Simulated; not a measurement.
# Cu2Hg: one candidate of a structure search, part 3 of 3

Where does this trial cell of Cu2Hg go when cell and atoms are let free?

DFT PBE, scalar-relativistic, plane waves, PAW. Earlier steps stand in the parts before.

## Step 4: Full relaxation

The end of the coarse run is made exact in the group found at a tolerance of 0.06 Å and reduced to its primitive cell.

Input file input.yaml:

```yaml
crystal:
  lattice:
    - [5.2243723545, 0.0, 0.0]
    - [0.0, 5.2243723545, 0.0]
    - [0.0, 0.0, 4.7142317651]
  atoms:
    - { symbol: Cu, position: [0.3414845629, 0.3414845629, 0.0] }
    - { symbol: Cu, position: [0.6585154371, 0.6585154371, 0.0] }
    - { symbol: Cu, position: [0.8414845629, 0.1585154371, 0.5] }
    - { symbol: Cu, position: [0.1585154371, 0.8414845629, 0.5] }
    - { symbol: Hg, position: [0.0, 0.0, 0.0] }
    - { symbol: Hg, position: [0.5, 0.5, 0.5] }
basis:
  ecutwfc: 420
kpoints:
  mp_grid: { grid: [8, 8, 8] }
hamiltonian:
  xc: pbe
scf:
  occupations: { method: gaussian, width: 0.1 }
output:
  forces: true
  stress: true
  eigenvalues: true
  write_density: true
  write_potential: true
  elf: true
  volumetric_format: npy
relax:
  adjacent_minimum: "off"
  f_tol: 0.01
  max_steps: 80
  cell: { stress_tol: 0.05 }
```

Run with:

```bash
dft run input.yaml --threads 1 --pin off --max-ram 2560MiB --backend cpu --events-out ev --progress --plain --runs-dir out
```

What it wrote:

```text
Warning: RAYON_NUM_THREADS=1 ignored (pool sized by the plan → 1); use --threads N
[... 9 set-up lines as earlier in the session ...]
Crystal: 6 atoms, lattice volume = 128.671 Å³
Basis set: ecut = 420 eV, 2535 PW (Γ), exchange–correlation on 72×72×64 points (8 copies of the dense FFT grid, shifted against one another)
Bands: 70, of which v1, the nominal top of the filled ones, is band 58 counted from 1 (57 counted from 0)
[... 1 set-up line as earlier in the session ...]
Space group: P42/mnm (ITA 136), of the structure as read, at distance tolerance 5.0e-5 Å
k-points: 75 of 512
[... 8 set-up lines as earlier in the session ...]
SCF iter   1: F=—  HF=-54123.782679 eV  |F-HF|=—  |Δ(HF+E_count)|=         —  Δρ=1.71e-3  dr2=2.54e-3  ethr=1.77e-3  ⟨swp⟩=5.5  Hψ=18811  notcnv=0  defer=44
preconditioner: auto → LDOS  [metal: Δε(μ)=0.005 eV  Ē_g=8.958 eV  σ=0.100 eV  W_gap=0.03  n_scr=32 (ndim 8)  ℏωp=27.0 eV  f_vac=0.105  D(μ)=2.66/eV (n_scr^D=18)  β→1.0]
SCF iter   2: F=—  HF=-54123.784372 eV  |F-HF|=—  |Δ(HF+E_count)|=   1.69e-3  Δρ=2.21e-3  dr2=4.19e-3  ethr=2.19e-6  ⟨swp⟩=2.4  Hψ=10075  notcnv=0  defer=102
SCF iter   3: F=—  HF=-54123.783910 eV  |F-HF|=—  |Δ(HF+E_count)|=   4.61e-4  Δρ=1.56e-3  dr2=1.70e-3  ethr=2.19e-6  ⟨swp⟩=2.0  Hψ=8994  notcnv=0  defer=102
SCF iter   4: F=—  HF=-54123.783554 eV  |F-HF|=—  |Δ(HF+E_count)|=   3.56e-4  Δρ=2.70e-4  dr2=6.91e-5  ethr=1.47e-6  ⟨swp⟩=2.0  Hψ=6432  notcnv=0  defer=102
SCF iter   5: F=—  HF=-54123.783488 eV  |F-HF|=—  |Δ(HF+E_count)|=   6.58e-5  Δρ=4.66e-5  dr2=2.08e-6  ethr=5.96e-8  ⟨swp⟩=2.2  Hψ=8104  notcnv=0  defer=102
SCF iter   6: F=—  HF=-54123.783490 eV  |F-HF|=—  |Δ(HF+E_count)|=   1.20e-6  Δρ=2.24e-5  dr2=3.89e-7  ethr=1.79e-9  ⟨swp⟩=2.0  Hψ=7273  notcnv=0  defer=102
SCF iter   7: F=-54123.783490 eV  HF=-54123.783490 eV  |F-HF|=8.84e-8  |Δ(HF+E_count)|=   1.20e-7  Δρ=9.93e-6  dr2=9.62e-8  ethr=8.62e-11  ⟨swp⟩=12.3  Hψ=35799  notcnv=0
SCF 1 converged in 7 iterations: F = -54123.783490 eV  dr2 = 9.62e-8
relax step   1: F+E_penalty+E_count = -54123.78348961 eV  Δ(F+E_penalty+E_count) = +0.000e0 eV  max|allowed force component| = 3.776e-2 eV/Å  Δτ_max = 0.0000 Å  P = +0.094 GPa  Ω = 128.671 Å³  (7 SCF iters, dr2 threshold 1.00e-7 eV, accepted)
Crystal: 6 atoms, lattice volume = 128.728 Å³
Basis set: ecut = 420 eV, 2519 PW (Γ), exchange–correlation on 72×72×64 points (8 copies of the dense FFT grid, shifted against one another)
[... 2 set-up lines as earlier in the session ...]
iter 1 solved again at ethr=3.04e-7 eV; its pass at ethr=3.10e-3 eV (dr2=3.53e-4 eV) is discarded
SCF iter   1: F=—  HF=-54123.786639 eV  |F-HF|=—  |Δ(HF+E_count)|=         —  Δρ=2.41e-4  dr2=3.79e-5  ethr=3.04e-7  ⟨swp⟩=3.1  Hψ=22673  notcnv=0
preconditioner: auto → LDOS  [metal: Δε(μ)=0.007 eV  Ē_g=8.966 eV  σ=0.100 eV  W_gap=0.04  n_scr=32 (ndim 8)  ℏωp=27.0 eV  f_vac=0.102  D(μ)=2.66/eV (n_scr^D=18)  β→1.0]
SCF iter   2: F=—  HF=-54123.786599 eV  |F-HF|=—  |Δ(HF+E_count)|=   4.01e-5  Δρ=1.11e-4  dr2=1.63e-5  ethr=3.27e-8  ⟨swp⟩=2.0  Hψ=9160  notcnv=0
SCF iter   3: F=—  HF=-54123.786595 eV  |F-HF|=—  |Δ(HF+E_count)|=   3.34e-6  Δρ=8.39e-5  dr2=5.43e-6  ethr=1.40e-8  ⟨swp⟩=2.1  Hψ=8179  notcnv=0
SCF iter   4: F=—  HF=-54123.786594 eV  |F-HF|=—  |Δ(HF+E_count)|=   8.55e-7  Δρ=3.39e-5  dr2=9.84e-7  ethr=4.68e-9  ⟨swp⟩=2.0  Hψ=6899  notcnv=0
SCF iter   5: F=-54123.786594 eV  HF=-54123.786594 eV  |F-HF|=1.03e-7  |Δ(HF+E_count)|=   2.39e-7  Δρ=1.03e-5  dr2=9.74e-8  ethr=5.17e-10  ⟨swp⟩=8.7  Hψ=32471  notcnv=0
SCF 2 converged in 5 iterations: F = -54123.786594 eV  dr2 = 9.74e-8
relax step   2: F+E_penalty+E_count = -54123.78659414 eV  Δ(F+E_penalty+E_count) = -3.105e-3 eV  max|allowed force component| = 4.018e-2 eV/Å  Δτ_max = 0.0013 Å  P = +0.105 GPa  Ω = 128.728 Å³  energy of the carried Pulay correction = -2.469e-5 eV  (5 SCF iters, dr2 threshold 6.00e-7 eV, accepted)
Crystal: 6 atoms, lattice volume = 129.014 Å³
iter 1 solved again at ethr=4.82e-7 eV; its pass at ethr=3.10e-3 eV (dr2=5.59e-4 eV) is discarded
SCF iter   1: F=—  HF=-54123.787903 eV  |F-HF|=—  |Δ(HF+E_count)|=         —  Δρ=6.18e-4  dr2=2.54e-4  ethr=4.82e-7  ⟨swp⟩=3.0  Hψ=23503  notcnv=0
preconditioner: auto → LDOS  [metal: Δε(μ)=0.014 eV  Ē_g=8.960 eV  σ=0.100 eV  W_gap=0.08  n_scr=38 (ndim 8)  ℏωp=27.0 eV  f_vac=0.103  D(μ)=2.72/eV (n_scr^D=18)  β→1.0]
SCF iter   2: F=—  HF=-54123.787979 eV  |F-HF|=—  |Δ(HF+E_count)|=   7.53e-5  Δρ=9.61e-4  dr2=6.76e-4  ethr=2.19e-7  ⟨swp⟩=2.0  Hψ=9460  notcnv=0  recentre
SCF iter   3: F=—  HF=-54123.787860 eV  |F-HF|=—  |Δ(HF+E_count)|=   1.18e-4  Δρ=3.68e-4  dr2=9.72e-5  ethr=2.19e-7  ⟨swp⟩=2.0  Hψ=9460  notcnv=0
SCF iter   4: F=—  HF=-54123.787804 eV  |F-HF|=—  |Δ(HF+E_count)|=   5.62e-5  Δρ=2.58e-5  dr2=4.88e-7  ethr=8.38e-8  ⟨swp⟩=2.0  Hψ=6827  notcnv=0
SCF iter   5: F=-54123.787804 eV  HF=-54123.787804 eV  |F-HF|=5.38e-8  |Δ(HF+E_count)|=   2.30e-7  Δρ=8.04e-6  dr2=5.56e-8  ethr=1.38e-10  ⟨swp⟩=9.2  Hψ=35870  notcnv=0
SCF 3 converged in 5 iterations: F = -54123.787804 eV  dr2 = 5.56e-8
relax step   3: F+E_penalty+E_count = -54123.78780419 eV  Δ(F+E_penalty+E_count) = -1.210e-3 eV  max|allowed force component| = 1.137e-2 eV/Å  Δτ_max = 0.0064 Å  P = -0.043 GPa  Ω = 129.014 Å³  energy of the carried Pulay correction = -1.477e-4 eV  (5 SCF iters, dr2 threshold 1.60e-7 eV, accepted)
Crystal: 6 atoms, lattice volume = 128.928 Å³
iter 1 solved again at ethr=1.68e-8 eV; its pass at ethr=3.10e-3 eV (dr2=1.95e-5 eV) is discarded
SCF iter   1: F=—  HF=-54123.787925 eV  |F-HF|=—  |Δ(HF+E_count)|=         —  Δρ=1.64e-4  dr2=2.23e-5  ethr=1.68e-8  ⟨swp⟩=2.9  Hψ=20749  notcnv=0
preconditioner: auto → LDOS  [metal: Δε(μ)=0.016 eV  Ē_g=8.961 eV  σ=0.100 eV  W_gap=0.09  n_scr=38 (ndim 8)  ℏωp=27.0 eV  f_vac=0.103  D(μ)=2.72/eV (n_scr^D=18)  β→1.0]
SCF iter   2: F=—  HF=-54123.787900 eV  |F-HF|=—  |Δ(HF+E_count)|=   2.49e-5  Δρ=3.26e-4  dr2=7.66e-5  ethr=1.68e-8  ⟨swp⟩=2.0  Hψ=9462  notcnv=0
SCF iter   3: F=—  HF=-54123.787885 eV  |F-HF|=—  |Δ(HF+E_count)|=   1.46e-5  Δρ=8.70e-5  dr2=5.89e-6  ethr=1.68e-8  ⟨swp⟩=2.0  Hψ=9460  notcnv=0
SCF iter   4: F=—  HF=-54123.787885 eV  |F-HF|=—  |Δ(HF+E_count)|=   2.78e-8  Δρ=1.16e-5  dr2=1.20e-7  ethr=5.08e-9  ⟨swp⟩=2.0  Hψ=6810  notcnv=0
SCF iter   5: F=-54123.787885 eV  HF=-54123.787885 eV  |F-HF|=9.60e-10  |Δ(HF+E_count)|=   3.74e-8  Δρ=2.54e-6  dr2=4.11e-9  ethr=1.41e-11  ⟨swp⟩=6.0  Hψ=31923  notcnv=0
SCF 4 converged in 5 iterations: F = -54123.787885 eV  dr2 = 4.11e-9
relax step   4: F+E_penalty+E_count = -54123.78788501 eV  Δ(F+E_penalty+E_count) = -8.082e-5 eV  max|allowed force component| = 8.012e-4 eV/Å  Δτ_max = 0.0010 Å  P = +0.009 GPa  Ω = 128.928 Å³  energy of the carried Pulay correction = -1.107e-4 eV  (5 SCF iters, dr2 threshold 1.63e-8 eV, accepted)
Initial wavefunctions: pseudopotential atomic-orbital guess (no wavefunctions were taken with the density)
iter 1 solved again at ethr=1.26e-7 eV; its pass at ethr=3.10e-3 eV (dr2=1.46e-4 eV) is discarded
SCF iter   1: F=—  HF=-54123.787420 eV  |F-HF|=—  |Δ(HF+E_count)|=         —  Δρ=1.72e-4  dr2=8.79e-7  ethr=1.26e-7  ⟨swp⟩=3.0  Hψ=31921  notcnv=0
preconditioner: auto → LDOS  [metal: Δε(μ)=0.015 eV  Ē_g=8.963 eV  σ=0.100 eV  W_gap=0.09  n_scr=38 (ndim 8)  ℏωp=27.0 eV  f_vac=0.103  D(μ)=2.72/eV (n_scr^D=18)  β→1.0]
SCF iter   2: F=—  HF=-54123.787982 eV  |F-HF|=—  |Δ(HF+E_count)|=   5.61e-4  Δρ=8.78e-6  dr2=6.77e-8  ethr=7.58e-10  ⟨swp⟩=2.0  Hψ=8225  notcnv=0
SCF iter   3: F=—  HF=-54123.787982 eV  |F-HF|=—  |Δ(HF+E_count)|=   4.39e-8  Δρ=1.84e-5  dr2=2.46e-7  ethr=5.83e-11  ⟨swp⟩=2.0  Hψ=9467  notcnv=0
SCF iter   4: F=—  HF=-54123.787982 eV  |F-HF|=—  |Δ(HF+E_count)|=   5.22e-8  Δρ=2.30e-6  dr2=4.24e-9  ethr=5.83e-11  ⟨swp⟩=2.0  Hψ=9460  notcnv=0
SCF iter   5: F=—  HF=-54123.787982 eV  |F-HF|=—  |Δ(HF+E_count)|=  8.37e-10  Δρ=2.43e-7  dr2=1.38e-10  ethr=3.66e-12  ⟨swp⟩=2.0  Hψ=6887  notcnv=0
SCF iter   6: F=-54123.787982 eV  HF=-54123.787982 eV  |F-HF|=1.46e-11  |Δ(HF+E_count)|=  3.64e-11  Δρ=1.03e-7  dr2=9.53e-12  ethr=1.00e-12  ⟨swp⟩=5.9  Hψ=22234  notcnv=0
SCF 5 converged in 6 iterations: F = -54123.787982 eV  dr2 = 9.53e-12
relax step   5: F+E_penalty+E_count = -54123.78798160 eV  Δ(F+E_penalty+E_count) = -9.659e-5 eV  max|allowed force component| = 8.996e-4 eV/Å  Δτ_max = 0.0000 Å  P = +0.009 GPa  Ω = 128.928 Å³  stress off target by 2.54e-2 GPa  SCF on the basis re-selected at this cell (its energy is not comparable with the rows above)  (6 SCF iters)
basis re-selected at this cell: Δ(F+E_penalty+E_count) = -9.659e-5 eV, ΔP = -0.000 GPa vs the last step (what re-selecting the basis moved, of the pressure what is left beyond the Pulay correction that the steps carried, after the strain that the cell walked since its last selection, with what the two solves' SCF thresholds leave and, on support functions, any second-order correction that the steps lacked; it is no measure of the basis error at this ecutwfc). This SCF's stress stands 2.54e-2 GPa from its target on what of the cell is left free (relax.cell.stress_tol is 5.00e-2 GPa) and its largest allowed force component is 9.00e-4 eV/Å (relax.f_tol is 1.00e-2 eV/Å): within both
SCF converged after 6 iterations
Free energy (F): -54123.787982 eV
Harris-Foulkes:  -54123.787982 eV  (|F-HF|=1.46e-11)
Internal energy: -54123.774377 eV  (E = F + TS)
E sigma→0 (E₀):  -54123.781179 eV
Entropy (-TS):   -0.013605 eV (-2.267 meV/atom)
Fermi energy:    10.358480 eV
--- Per-component energies (eV) ---
  E_band       = -2834.669605
  E_kinetic    = 2406.121558
  E_local      = -26905.088822  (includes V_loc(G=0)·N_el)
  E_nonlocal   = 1732.219098
  E_hartree    = 11825.128061
  E_xc         = -791.666022
  E_vxc        = -976.698959  (∫ρ·V_xc dr)
  E_paw        = -26567.399949  (= ΣΔE_a)
  E_vpaw       = -2741.481177  (= ΣTr[D̂ρ^β])
  E_aug_tail   = 0.002995  (compensation charges beyond the density's cutoff)
  E_ewald      = -15823.091296
  E_smearing   = -0.013605  (= −TS)
  E_closure    = -0.000000  (closes the sum)
  Σ components = -54123.787982   (vs F -54123.787982, Δ=0.00e0)
--- Forces (eV/Å), atoms counted from 1 ---
  atom   1  Cu    -0.00089959    -0.00089959     0.00000000
  atom   2  Cu     0.00089959     0.00089959     0.00000000
  atom   3  Cu    -0.00089959     0.00089959     0.00000000
  atom   4  Cu     0.00089959    -0.00089959     0.00000000
  atom   5  Hg     0.00000000     0.00000000     0.00000000
  atom   6  Hg     0.00000000     0.00000000     0.00000000
  max |Σ_I F_I| component: 8.67e-19 eV/Å
--- Stress (GPa, compression-positive) ---
        0.001248       0.000000       0.000000
        0.000000       0.001248       0.000000
        0.000000       0.000000       0.025444
  P = ⅓ Tr σ = 0.0093 GPa (0.093 kbar)
--- Band table (eV; the first three rows and the last of 75) ---
  k-point 0: bands = ["-104.7659", "-104.7658", "-101.5186", "-101.5185", "-101.5118", "-101.5118", "-59.0369", "-59.0365", "-58.9693", "-58.9693", "-58.9400", "-58.9392", "-58.9327", "-58.9327", "-58.8007", "-58.8007", "-58.7947", "-58.7943", "-53.2281", "-53.2281", "-53.2112", "-53.2110", "-53.1320", "-53.1320", "2.4078", "2.4827", "2.9252", "3.2136", "3.2136", "3.2231", "3.2855", "3.3274", "3.3274", "3.4831", "3.6896", "5.7793", "7.2779", "7.4672", "7.4672", "7.8120", "7.8175", "8.0179", "8.2449", "8.2642", "8.2642", "8.3926", "8.4620", "8.4620", "8.5498", "8.5498", "8.5857", "8.6304", "8.6775", "8.6775", "8.6777", "8.7538", "10.0571", "10.0571", "10.5634", "12.7697", "12.9483", "15.2181", "15.2181", "15.2913", "15.8671", "17.1710", "17.2186", "17.2186", "17.7997", "18.5779"]
  k-point 1: bands = ["-104.7659", "-104.7658", "-101.5186", "-101.5185", "-101.5117", "-101.5117", "-59.0369", "-59.0366", "-58.9693", "-58.9693", "-58.9399", "-58.9392", "-58.9327", "-58.9327", "-58.8007", "-58.8007", "-58.7947", "-58.7944", "-53.2281", "-53.2281", "-53.2112", "-53.2111", "-53.1319", "-53.1319", "2.5114", "2.5169", "2.9177", "3.1999", "3.1999", "3.2319", "3.2910", "3.3027", "3.3027", "3.4734", "3.6956", "5.7631", "7.2949", "7.5311", "7.5311", "7.8150", "7.8272", "8.0077", "8.2631", "8.2986", "8.2986", "8.3798", "8.3991", "8.3991", "8.5962", "8.5962", "8.6066", "8.6150", "8.6750", "8.6750", "8.6961", "8.7528", "9.6840", "10.1445", "10.1445", "13.0435", "13.6733", "13.9027", "15.2250", "15.2250", "16.2909", "16.2909", "17.1484", "17.7156", "17.7604", "17.8633"]
  k-point 2: bands = ["-104.7659", "-104.7658", "-101.5186", "-101.5185", "-101.5118", "-101.5118", "-59.0369", "-59.0366", "-58.9693", "-58.9693", "-58.9397", "-58.9391", "-58.9328", "-58.9328", "-58.8007", "-58.8007", "-58.7947", "-58.7944", "-53.2281", "-53.2281", "-53.2114", "-53.2113", "-53.1319", "-53.1319", "2.5871", "2.8130", "2.8945", "3.1535", "3.1535", "3.2549", "3.2603", "3.2603", "3.3076", "3.4468", "3.7376", "5.6319", "7.3419", "7.6722", "7.6722", "7.8116", "7.8376", "7.9988", "8.2453", "8.2453", "8.3125", "8.3419", "8.4573", "8.4573", "8.5194", "8.5649", "8.6422", "8.6422", "8.6709", "8.6709", "8.7193", "8.7501", "8.7822", "10.4203", "10.4203", "12.0391", "13.3319", "14.4956", "14.4956", "15.8020", "15.9855", "15.9855", "16.5017", "17.3433", "18.0859", "19.4315"]
  k-point 74: bands = ["-104.7659", "-104.7659", "-101.5185", "-101.5185", "-101.5118", "-101.5118", "-59.0369", "-59.0369", "-58.9693", "-58.9693", "-58.9392", "-58.9392", "-58.9328", "-58.9328", "-58.8008", "-58.8008", "-58.7945", "-58.7945", "-53.2281", "-53.2281", "-53.2116", "-53.2116", "-53.1318", "-53.1318", "2.7929", "2.7929", "3.0357", "3.0357", "3.2063", "3.2063", "3.2262", "3.2262", "3.4418", "3.4418", "5.3056", "5.3056", "7.3974", "7.3974", "7.7697", "7.7697", "7.9153", "7.9153", "7.9931", "7.9931", "8.3167", "8.3167", "8.5384", "8.5384", "8.5453", "8.5453", "8.5728", "8.5728", "8.6714", "8.6714", "8.7837", "8.7837", "9.1157", "9.1157", "10.1228", "10.1228", "10.2779", "10.2779", "18.7336", "18.7336", "19.1605", "19.1605", "19.6950", "19.6950", "20.1651", "20.1651"]
--- Relaxed structure (4 steps of the walk, 4 accepted, 1 SCFs on fresh bases) ---
  F+E_penalty+E_count = -54123.78798160 eV   max|allowed force component| = 8.996e-4 eV/Å   (the final SCF, on the basis selected at the relaxed cell)
  cell:  # Å, volume = 128.9280 Å³
    - [5.250402722951829, -3.9860696122112865e-34, 0.0]
    - [-3.9860696122112865e-34, 5.250402722951829, 0.0]
    - [0.0, 0.0, 4.676943459548127]
  atoms:
    - { symbol: Cu, position: [0.34058156671387413, 0.34058156671387413, 0.0] }
    - { symbol: Cu, position: [0.6594184332861259, 0.6594184332861259, 0.0] }
    - { symbol: Cu, position: [0.840581566713874, 0.15941843328612587, 0.49999999999999994] }
    - { symbol: Cu, position: [0.15941843328612587, 0.840581566713874, 0.49999999999999994] }
    - { symbol: Hg, position: [6.917591236592179e-21, -5.188193427444108e-20, 0.0] }
    - { symbol: Hg, position: [0.5, 0.5, 0.49999999999999994] }
```

Run time: 3.8 min. Hardware: 1 thread of Arm Neoverse V1, shared host; peak memory 0.72 GiB.

Step by step:

| step | energy from step 1 (eV/cell) | largest force component (eV/Å) | pressure (GPa) | volume (Å³) |
| --- | --- | --- | --- | --- |
| 1 | 0.0000 | 0.0378 | 0.09 | 128.67 |
| 2 | -0.0031 | 0.0402 | 0.10 | 128.73 |
| 3 | -0.0043 | 0.0114 | -0.04 | 129.01 |
| 4 | -0.0044 | 0.0008 | 0.01 | 128.93 |
| 5 | -0.0045 | 0.0009 | 0.01 | 128.93 |

Step 1 is the start. Step 5 repeats the geometry before it on a plane-wave basis chosen anew for that cell, so its energy need not be comparable with the rows above.

|  | before | after | change |
| --- | --- | --- | --- |
| a (Å) | 5.224 | 5.250 | +0.5 % |
| b (Å) | 5.224 | 5.250 | +0.5 % |
| c (Å) | 4.714 | 4.677 | -0.8 % |
| volume (Å³/atom) | 21.45 | 21.49 | +0.2 % |
| shortest distance (Å) | 2.342 | 2.367 | +1.1 % |
| space group (0.01 Å) | P4_2/mnm | P4_2/mnm | same |

Forces and stress were held to the start's 16 operations: a distortion of lower symmetry was not tested.

Density in a lattice plane of the grid's cell (edges 5.25 and 5.25 Å, at 0.000 of the third edge), which holds Cu and Hg.

Ten even steps from '0' (0.03 e/Å³) to '9' (62.10 e/Å³):
```
211000000000000000000011
110000000000000000000001
000000000000000000000000
000000000000000000000000
000000000000000111000000
000000000000001573100000
000000000000002795100000
000000000000001342000000
000000000000000000000000
000000000000000000000000
000000000000000000000000
000000024310000000000000
000000159720000000000000
000000137510000000000000
000000011100000000000000
000000000000000000000000
000000000000000000000000
110000000000000000000001
211000000000000000000011
221000000000000000000012
```
Columns run along the first of these edges and rows up along the second, over one cell in 24 and 20 even steps from the bottom left corner. Atoms in the plane (fractional): Cu at (0.34, 0.34), Cu at (0.66, 0.66), Hg at (0.00, 1.00).

ELF in the same plane.

Values, 12 rows by 12 columns:
```
0.56 0.50 0.38 0.25 0.11 0.07 0.10 0.14 0.18 0.26 0.35 0.48
0.42 0.38 0.29 0.16 0.07 0.10 0.15 0.17 0.17 0.18 0.27 0.35
0.28 0.25 0.16 0.08 0.09 0.15 0.17 0.27 0.42 0.22 0.18 0.26
0.17 0.11 0.07 0.09 0.16 0.19 0.19 0.54 0.92 0.42 0.17 0.18
0.09 0.07 0.10 0.15 0.19 0.24 0.18 0.30 0.54 0.27 0.17 0.14
0.07 0.10 0.15 0.17 0.19 0.18 0.21 0.18 0.19 0.17 0.15 0.10
0.09 0.14 0.17 0.27 0.54 0.30 0.18 0.24 0.19 0.15 0.10 0.07
0.17 0.18 0.17 0.42 0.92 0.54 0.19 0.19 0.16 0.09 0.07 0.11
0.28 0.26 0.18 0.22 0.42 0.27 0.17 0.15 0.09 0.08 0.16 0.25
0.42 0.35 0.27 0.18 0.17 0.17 0.15 0.10 0.07 0.16 0.29 0.38
0.56 0.48 0.35 0.26 0.18 0.14 0.10 0.07 0.11 0.25 0.38 0.50
0.79 0.56 0.42 0.28 0.17 0.09 0.07 0.09 0.17 0.28 0.42 0.56
```
Columns run along the first of these edges and rows up along the second, over one cell in 12 and 12 even steps from the bottom left corner. Atoms in the plane (fractional): Cu at (0.34, 0.34), Cu at (0.66, 0.66), Hg at (0.00, 1.00).

Both are smooth fields of the valence electrons: close to the nuclei they are not physical.

## Step 5: Changed: chi_scale 0.0

Input file input.yaml:

```yaml
crystal:
  lattice:
    - [5.250402723, 0.0, 0.0]
    - [0.0, 5.250402723, 0.0]
    - [0.0, 0.0, 4.6769434595]
  atoms:
    - { symbol: Cu, position: [0.3405815667, 0.3405815667, 0.0] }
    - { symbol: Cu, position: [0.6594184333, 0.6594184333, 0.0] }
    - { symbol: Cu, position: [0.8405815667, 0.1594184333, 0.5] }
    - { symbol: Cu, position: [0.1594184333, 0.8405815667, 0.5] }
    - { symbol: Hg, position: [0.0, 0.0, 0.0] }
    - { symbol: Hg, position: [0.5, 0.5, 0.5] }
basis:
  ecutwfc: 420
kpoints:
  mp_grid: { grid: [8, 8, 8] }
hamiltonian:
  xc: pbe
scf:
  occupations: { method: gaussian, width: 0.1 }
  initial_density: { chi_scale: 0.0 }
output:
  forces: true
  eigenvalues: true
  stress: true
```

Run with:

```bash
dft run input.yaml --threads 1 --pin off --max-ram 2560MiB --backend cpu --events-out ev --progress --plain --runs-dir out
```

What it wrote, shortened:

```text
Warning: RAYON_NUM_THREADS=1 ignored (pool sized by the plan → 1); use --threads N
[...]
[... 4 set-up lines as earlier in the session ...]
[...]
Crystal: 6 atoms, lattice volume = 128.928 Å³
[...]
  atom   3  Cu    -0.00089149     0.00089149     0.00000000
  atom   4  Cu     0.00089149    -0.00089149     0.00000000
  atom   5  Hg    -0.00000000    -0.00000000     0.00000000
  atom   6  Hg    -0.00000000     0.00000000     0.00000000
[...]
--- Stress (GPa, compression-positive) ---
        0.001188       0.000000       0.000000
        0.000000       0.001188       0.000000
        0.000000       0.000000       0.025326
  P = ⅓ Tr σ = 0.0092 GPa (0.092 kbar)
--- Band table (eV; the first three rows and the last of 75) ---
[...]
```

Run time: 50 s. Hardware: 1 thread of Arm Neoverse V1, shared host; peak memory 0.67 GiB.

| run | ending | energy change | pressure (GPa) | gap (eV) | force (eV/Å) | cycles | time |
| --- | --- | --- | --- | --- | --- | --- | --- |
| step 4 | converged | 0 | 0.0 | 0.00 | 0.00 | - | 3.8 min |
| variant | converged | 0.0 meV/atom | 0.0 | 0.00 | 0.00 | 10 | 50 s |

The changed start doesn't alter the result here (within 0.5 meV/atom).

## Step 6: Results

The summary covers parts 1 to 3. Changes of volume or cell count from the first structure of part 1.

| quantity | value |
| --- | --- |
| symmetry at the end (tolerance 0.05 Å) | space group P4_2/mnm (No. 136) |
| conventional cell | a = 5.250 Å, b = 5.250 Å, c = 4.677 Å, α = 90.00°, β = 90.00°, γ = 90.00° |
| volume | 21.49 Å³/atom |
| energy over the elements | +0.63 eV/atom |
| gap on the mesh | none (metal) |

In words: The space group P4_2/mnm (No. 136) is kept, and the volume per atom grows by 22.6 % from the first guess. With a positive formation energy it can't be a ground state. No finished test with a distortion of lower symmetry is shown, so the end may be a saddle point. Spin-orbit coupling is left out for Hg.
